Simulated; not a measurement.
# Ca: single points about a listed cell

Aim: see how energy, forces, stress and gap of Ca answer to random distortions, further strains and shifts, swapped elements, distortions that keep the symmetry, other functionals. Nothing is relaxed unless a step says so.

Program: an electronic-structure code. Level of theory: DFT PBE, scalar-relativistic, plane waves, PAW. These are calculated values, not measurements.

## 1. The structure to begin with

Symmetry: I4/mmm, No. 139, tetragonal system. The conventional cell has a = 4.410 Å, b = 4.410 Å, c = 4.392 Å, α = 90.00°, β = 90.00°, γ = 90.00°. Around Ca (site symmetry 4/mmm) lie 8 Ca at 3.81 Å.

As a file:

```
Ca
1.0
    -2.20520    2.20520    2.19611
     2.20520   -2.20520    2.19611
     2.20520    2.20520   -2.19611
Ca
1
Direct
  0.50000 0.50000 0.00000
```

The structure comes from the Materials Project (structure only).

## 2. Functional and cell changed: r2SCAN

The change: strain xx, yy, zz, yz, xz, xy = -3.6, -3.6, -3.6, +0.0, +0.0, +0.0 %.

The input, input.yaml:

```yaml
crystal:
  lattice:
    - [-2.1264570365, 2.1264570365, 2.1176915501]
    - [2.1264570365, -2.1264570365, 2.1176915501]
    - [2.1264570365, 2.1264570365, -2.1176915501]
  atoms:
    - { symbol: Ca, position: [0.5, 0.5, 0.0] }
basis:
  ecutwfc: 500
kpoints:
  mp_grid: { grid: [14, 14, 14] }
hamiltonian:
  xc: r2scan
scf:
  occupations: { method: gaussian, width: 0.1 }
output:
  forces: true
  stress: true
  eigenvalues: true
```

Output (excerpt; [...] marks lines left out):

```text
Warning: RAYON_NUM_THREADS=1 ignored (pool sized by the plan → 1); use --threads N
[...]
Pseudopotentials: kind: paw
Pseudopotential: Ca, paw, valence charge 10, recommended cutoff 500 eV (meta_gga), Ca.paw
Functional definition: r2SCAN
[...]
Crystal: 1 atoms, lattice volume = 38.303 Å³
Basis set: ecut = 500 eV, 959 PW (Γ), exchange–correlation on 108×108×108 points (64 copies of the dense FFT grid, shifted against one another)
Bands: 9, of which v1, the nominal top of the filled ones, is band 5 counted from 1 (4 counted from 0)
Symmetry: 16 space group operations
Space group: I4/mmm (ITA 139), of the structure as read, at distance tolerance 3.4e-5 Å
k-points: 244 of 2744
[...]
SCF iter   1: F=—  HF=-1821.599017 eV  |F-HF|=—  |Δ(HF+E_count)|=         —  Δρ=4.62e-3  dr2=6.94e-3  dr2_τ=1.53e-3  ethr=1.77e-3  ⟨swp⟩=5.9  Hψ=17955  notcnv=0
[...]
SCF iter   6: F=-1821.624406 eV  HF=-1821.624405 eV  |F-HF|=1.82e-8  |Δ(HF+E_count)|=   5.23e-7  Δρ=6.26e-6  dr2=1.36e-8  dr2_τ=1.61e-9  ethr=1.00e-9  ⟨swp⟩=5.1  Hψ=11365  notcnv=0
[...]
SCF converged after 6 iterations
Free energy (F): -1821.624406 eV
[...]
E sigma→0 (E₀):  -1821.620562 eV
Entropy (-TS):   -0.007688 eV (-7.688 meV/atom)
Fermi energy:    5.733767 eV
[...]
--- Forces (eV/Å), atoms counted from 1 ---
  atom   1  Ca     0.00000000    -0.00000000     0.00000000
[...]
--- Stress (GPa, compression-positive) ---
        2.517286      -0.000000      -0.000000
       -0.000000       2.517286      -0.000000
       -0.000000       0.000000       2.495653
  P = ⅓ Tr σ = 2.5101 GPa (25.101 kbar)
--- Band table (eV; the first three rows and the last of 244) ---
  k-point 0: bands = ["-37.8707", "-17.8795", "-17.8783", "-17.8783", "1.2256", "8.5256", "8.5469", "8.5469", "9.7186"]
[...]
```

Run time: 8.9 s. Hardware: 1 thread of an x86-64 CPU, shared host; peak memory 0.51 GiB.

## 3. Another functional, on a distorted cell: LDA

The change: strain xx, yy, zz, yz, xz, xy = +0.0, +0.0, +6.0, +0.0, +0.0, +0.0 %.

The input, input.yaml:

```yaml
crystal:
  lattice:
    - [-2.2047418106, 2.2047418106, 2.3274205145]
    - [2.2047418106, -2.2047418106, 2.3274205145]
    - [2.2047418106, 2.2047418106, -2.3274205145]
  atoms:
    - { symbol: Ca, position: [0.5, 0.5, 0.0] }
basis:
  ecutwfc: 420
kpoints:
  mp_grid: { grid: [14, 14, 14] }
hamiltonian:
  xc: lda
scf:
  occupations: { method: gaussian, width: 0.1 }
output:
  forces: true
  stress: true
  eigenvalues: true
```

Output (excerpt; [...] marks lines left out):

```text
Warning: RAYON_NUM_THREADS=1 ignored (pool sized by the plan → 1); use --threads N
[...]
Pseudopotentials: kind: paw
Pseudopotential: Ca, paw, valence charge 10, recommended cutoff 420 eV (normal), Ca.paw
Functional definition: SPW92
[...]
Crystal: 1 atoms, lattice volume = 45.253 Å³
Basis set: ecut = 420 eV, 911 PW (Γ)
Bands: 9, of which v1, the nominal top of the filled ones, is band 5 counted from 1 (4 counted from 0)
Symmetry: 16 space group operations
Space group: I4/mmm (ITA 139), of the structure as read, at distance tolerance 3.6e-5 Å
k-points: 244 of 2744
[...]
SCF iter   1: F=—  HF=-1772.527285 eV  |F-HF|=—  |Δ(HF+E_count)|=         —  Δρ=3.67e-3  dr2=3.13e-3  ethr=1.77e-3  ⟨swp⟩=5.9  Hψ=17941  notcnv=0
[...]
SCF iter   6: F=-1772.527220 eV  HF=-1772.527220 eV  |F-HF|=4.92e-10  |Δ(HF+E_count)|=   4.76e-8  Δρ=1.80e-6  dr2=1.71e-9  ethr=3.31e-10  ⟨swp⟩=2.1  Hψ=7065  notcnv=0
[...]
SCF converged after 6 iterations
Free energy (F): -1772.527220 eV
[...]
E sigma→0 (E₀):  -1772.523125 eV
Entropy (-TS):   -0.008190 eV (-8.190 meV/atom)
Fermi energy:    4.329490 eV
[...]
--- Forces (eV/Å), atoms counted from 1 ---
  atom   1  Ca     0.00000000     0.00000000     0.00000000
[...]
--- Stress (GPa, compression-positive) ---
       -2.605718       0.000000      -0.000000
        0.000000      -2.605718      -0.000000
       -0.000000      -0.000000      -2.429322
  P = ⅓ Tr σ = -2.5469 GPa (-25.469 kbar)
--- Band table (eV; the first three rows and the last of 244) ---
  k-point 0: bands = ["-37.5517", "-18.7146", "-18.7146", "-18.7079", "0.3802", "6.3160", "6.3160", "6.5297", "7.2242"]
[...]
```

It took 4.5 s on 1 thread of an x86-64 CPU, shared host; peak memory 0.43 GiB.

## 4. A distortion of lower symmetry

What differs from the listed cell: strain xx, yy, zz, yz, xz, xy = -3.1, -5.2, -2.8, +0.8, -0.8, +4.0 %.

The input, input.yaml:

```yaml
crystal:
  lattice:
    - [-2.0642233164, 2.0209754305, 2.1680585013]
    - [2.0308862936, -1.9857936712, 2.0992561083]
    - [2.2406397087, 2.1622100635, -2.1327311187]
  atoms:
    - { symbol: Ca, position: [0.5, 0.5, 0.0] }
basis:
  ecutwfc: 420
kpoints:
  mp_grid: { grid: [12, 12, 12] }
hamiltonian:
  xc: pbe
scf:
  occupations: { method: gaussian, width: 0.1 }
output:
  forces: true
  stress: true
  eigenvalues: true
```

Output (excerpt; [...] marks lines left out):

```text
Warning: RAYON_NUM_THREADS=1 ignored (pool sized by the plan → 1); use --threads N
[...]
Pseudopotentials: kind: paw
Pseudopotential: Ca, paw, valence charge 10, recommended cutoff 420 eV (normal), Ca.paw
Functional definition: PBE
[...]
Crystal: 1 atoms, lattice volume = 38.054 Å³
Basis set: ecut = 420 eV, 727 PW (Γ), exchange–correlation on 50×48×54 points (8 copies of the dense FFT grid, shifted against one another)
Bands: 9, of which v1, the nominal top of the filled ones, is band 5 counted from 1 (4 counted from 0)
Symmetry: 2 space group operations
Space group: P-1 (ITA 2), of the structure as read, at distance tolerance 3.4e-5 Å
k-points: 868 of 1728
[...]
SCF iter   1: F=—  HF=-1816.809742 eV  |F-HF|=—  |Δ(HF+E_count)|=         —  Δρ=1.02e-3  dr2=3.09e-4  ethr=1.77e-3  ⟨swp⟩=6.2  Hψ=66207  notcnv=0
[...]
SCF iter   6: F=-1816.809852 eV  HF=-1816.809852 eV  |F-HF|=3.80e-10  |Δ(HF+E_count)|=   4.14e-9  Δρ=2.49e-6  dr2=3.74e-9  ethr=3.60e-10  ⟨swp⟩=2.2  Hψ=26942  notcnv=0
[...]
SCF converged after 6 iterations
Free energy (F): -1816.809852 eV
[...]
E sigma→0 (E₀):  -1816.806428 eV
Entropy (-TS):   -0.006847 eV (-6.847 meV/atom)
Fermi energy:    5.731201 eV
[...]
--- Forces (eV/Å), atoms counted from 1 ---
  atom   1  Ca     0.00000000     0.00000000     0.00000000
[...]
--- Stress (GPa, compression-positive) ---
        1.974105      -1.361519       0.387741
       -1.361519       1.974058      -0.424553
        0.387741      -0.424553       2.024122
  P = ⅓ Tr σ = 1.9908 GPa (19.908 kbar)
--- Band table (eV; the first three rows and the last of 868) ---
  k-point 0: bands = ["-36.0878", "-16.9884", "-16.9828", "-16.9792", "1.5037", "7.8692", "8.1405", "8.4409", "9.3218"]
[...]
```

Wall time 14 s (1 thread of an x86-64 CPU, shared host); peak memory 0.63 GiB.

## 5. A change within the space group

What differs from the listed cell: strain xx, yy, zz, yz, xz, xy = +2.8, +2.8, +8.8, +0.0, +0.0, +0.0 %.

The input, input.yaml:

```yaml
crystal:
  lattice:
    - [-2.2675680983, 2.2675680983, 2.3899878254]
    - [2.2675680983, -2.2675680983, 2.3899878254]
    - [2.2675680983, 2.2675680983, -2.3899878254]
  atoms:
    - { symbol: Ca, position: [0.5, 0.5, 0.0] }
basis:
  ecutwfc: 420
kpoints:
  mp_grid: { grid: [14, 14, 14] }
hamiltonian:
  xc: pbe
scf:
  occupations: { method: gaussian, width: 0.1 }
output:
  forces: true
  stress: true
  eigenvalues: true
  populations: true
```

Output (excerpt; [...] marks lines left out):

```text
Warning: RAYON_NUM_THREADS=1 ignored (pool sized by the plan → 1); use --threads N
[...]
Pseudopotentials: kind: paw
Pseudopotential: Ca, paw, valence charge 10, recommended cutoff 420 eV (normal), Ca.paw
Functional definition: PBE
[...]
Crystal: 1 atoms, lattice volume = 49.156 Å³
Basis set: ecut = 420 eV, 967 PW (Γ), exchange–correlation on 54×54×54 points (8 copies of the dense FFT grid, shifted against one another)
Bands: 9, of which v1, the nominal top of the filled ones, is band 5 counted from 1 (4 counted from 0)
Symmetry: 16 space group operations
Space group: I4/mmm (ITA 139), of the structure as read, at distance tolerance 3.7e-5 Å
k-points: 244 of 2744
[...]
SCF iter   1: F=—  HF=-1816.798813 eV  |F-HF|=—  |Δ(HF+E_count)|=         —  Δρ=9.60e-4  dr2=8.10e-4  ethr=1.77e-3  ⟨swp⟩=5.7  Hψ=17745  notcnv=0
[...]
SCF iter   6: F=-1816.798779 eV  HF=-1816.798779 eV  |F-HF|=1.50e-11  |Δ(HF+E_count)|=   6.33e-9  Δρ=1.04e-6  dr2=6.45e-10  ethr=3.24e-10  ⟨swp⟩=2.0  Hψ=7465  notcnv=0
[...]
SCF converged after 6 iterations
Free energy (F): -1816.798779 eV
[...]
E sigma→0 (E₀):  -1816.794823 eV
Entropy (-TS):   -0.007912 eV (-7.912 meV/atom)
Fermi energy:    3.997748 eV
[...]
--- Forces (eV/Å), atoms counted from 1 ---
  atom   1  Ca     0.00000000    -0.00000000    -0.00000000
[...]
--- Stress (GPa, compression-positive) ---
       -2.067637       0.000000      -0.000000
        0.000000      -2.067637       0.000000
        0.000000       0.000000      -1.943882
  P = ⅓ Tr σ = -2.0264 GPa (-20.264 kbar)
--- Band table (eV; the first three rows and the last of 244) ---
  k-point 0: bands = ["-38.4489", "-19.3757", "-19.3757", "-19.3723", "0.2081", "6.0048", "6.0048", "6.1967", "6.8337"]
[...]
--- Löwdin populations: 1 site ---
  site symbol       q [e]
     0     Ca      9.4857
  spilling = 0.051429 (of n_electrons = 10.000000)
```

It took 6.3 s on 1 thread of an x86-64 CPU, shared host; peak memory 0.42 GiB.

Per atom:

```csv
atom,Löwdin electrons
Ca1,9.49
```

The Löwdin counts miss 0.51 of the 10 electrons, which the atomic orbitals do not span, so they are no charges.

## 6. Substitution of an element, cell strained: Ca → Ba, first probe

Against the listed cell: Ba takes all sites of Ca, and lengths are scaled by 1.133 as a first guess of the size; strain xx, yy, zz, yz, xz, xy = -1.9, -1.9, -1.9, +0.0, +0.0, +0.0 %.

The input, input.yaml:

```yaml
crystal:
  lattice:
    - [-2.4519517205, 2.4519517205, 2.4418445097]
    - [2.4519517205, -2.4519517205, 2.4418445097]
    - [2.4519517205, 2.4519517205, -2.4418445097]
  atoms:
    - { symbol: Ba, position: [0.5, 0.5, 0.0] }
basis:
  ecutwfc: 420
kpoints:
  mp_grid: { grid: [6, 6, 6] }
hamiltonian:
  xc: pbe
scf:
  occupations: { method: gaussian, width: 0.1 }
output:
  forces: true
  stress: true
  eigenvalues: true
```

Output (excerpt; [...] marks lines left out):

```text
Warning: RAYON_NUM_THREADS=1 ignored (pool sized by the plan → 1); use --threads N
[...]
Pseudopotentials: kind: paw
Pseudopotential: Ba, paw, valence charge 10, recommended cutoff 420 eV (normal), Ba.paw
Functional definition: PBE
[...]
Crystal: 1 atoms, lattice volume = 58.722 Å³
Basis set: ecut = 420 eV, 1157 PW (Γ), exchange–correlation on 60×60×60 points (8 copies of the dense FFT grid, shifted against one another)
Bands: 9, of which v1, the nominal top of the filled ones, is band 5 counted from 1 (4 counted from 0)
Symmetry: 16 space group operations
Space group: I4/mmm (ITA 139), of the structure as read, at distance tolerance 3.9e-5 Å
k-points: 30 of 216
[...]
SCF iter   1: F=—  HF=-5949.523142 eV  |F-HF|=—  |Δ(HF+E_count)|=         —  Δρ=1.27e-3  dr2=1.45e-3  ethr=1.77e-3  ⟨swp⟩=7.0  Hψ=2548  notcnv=0
[...]
SCF iter   6: F=-5949.523305 eV  HF=-5949.523305 eV  |F-HF|=9.37e-11  |Δ(HF+E_count)|=   8.41e-9  Δρ=4.28e-7  dr2=6.60e-11  ethr=3.11e-11  ⟨swp⟩=2.6  Hψ=1036  notcnv=0
[...]
SCF converged after 6 iterations
Free energy (F): -5949.523305 eV
[...]
E sigma→0 (E₀):  -5949.518240 eV
Entropy (-TS):   -0.010130 eV (-10.130 meV/atom)
Fermi energy:    6.412364 eV
[...]
--- Forces (eV/Å), atoms counted from 1 ---
  atom   1  Ba    -0.00000000     0.00000000     0.00000000
[...]
--- Stress (GPa, compression-positive) ---
        0.826487      -0.000000      -0.000000
       -0.000000       0.826487      -0.000000
        0.000000      -0.000000       0.841210
  P = ⅓ Tr σ = 0.8314 GPa (8.314 kbar)
--- Band table (eV; the first three rows and the last of 30) ---
  k-point 0: bands = ["-22.3764", "-7.2830", "-7.2830", "-7.2829", "3.6097", "8.2793", "8.3059", "8.3059", "9.7686"]
[...]
```

It took 1.3 s on 1 thread of an x86-64 CPU, shared host; peak memory 0.37 GiB.

[end of part 1 of 2]
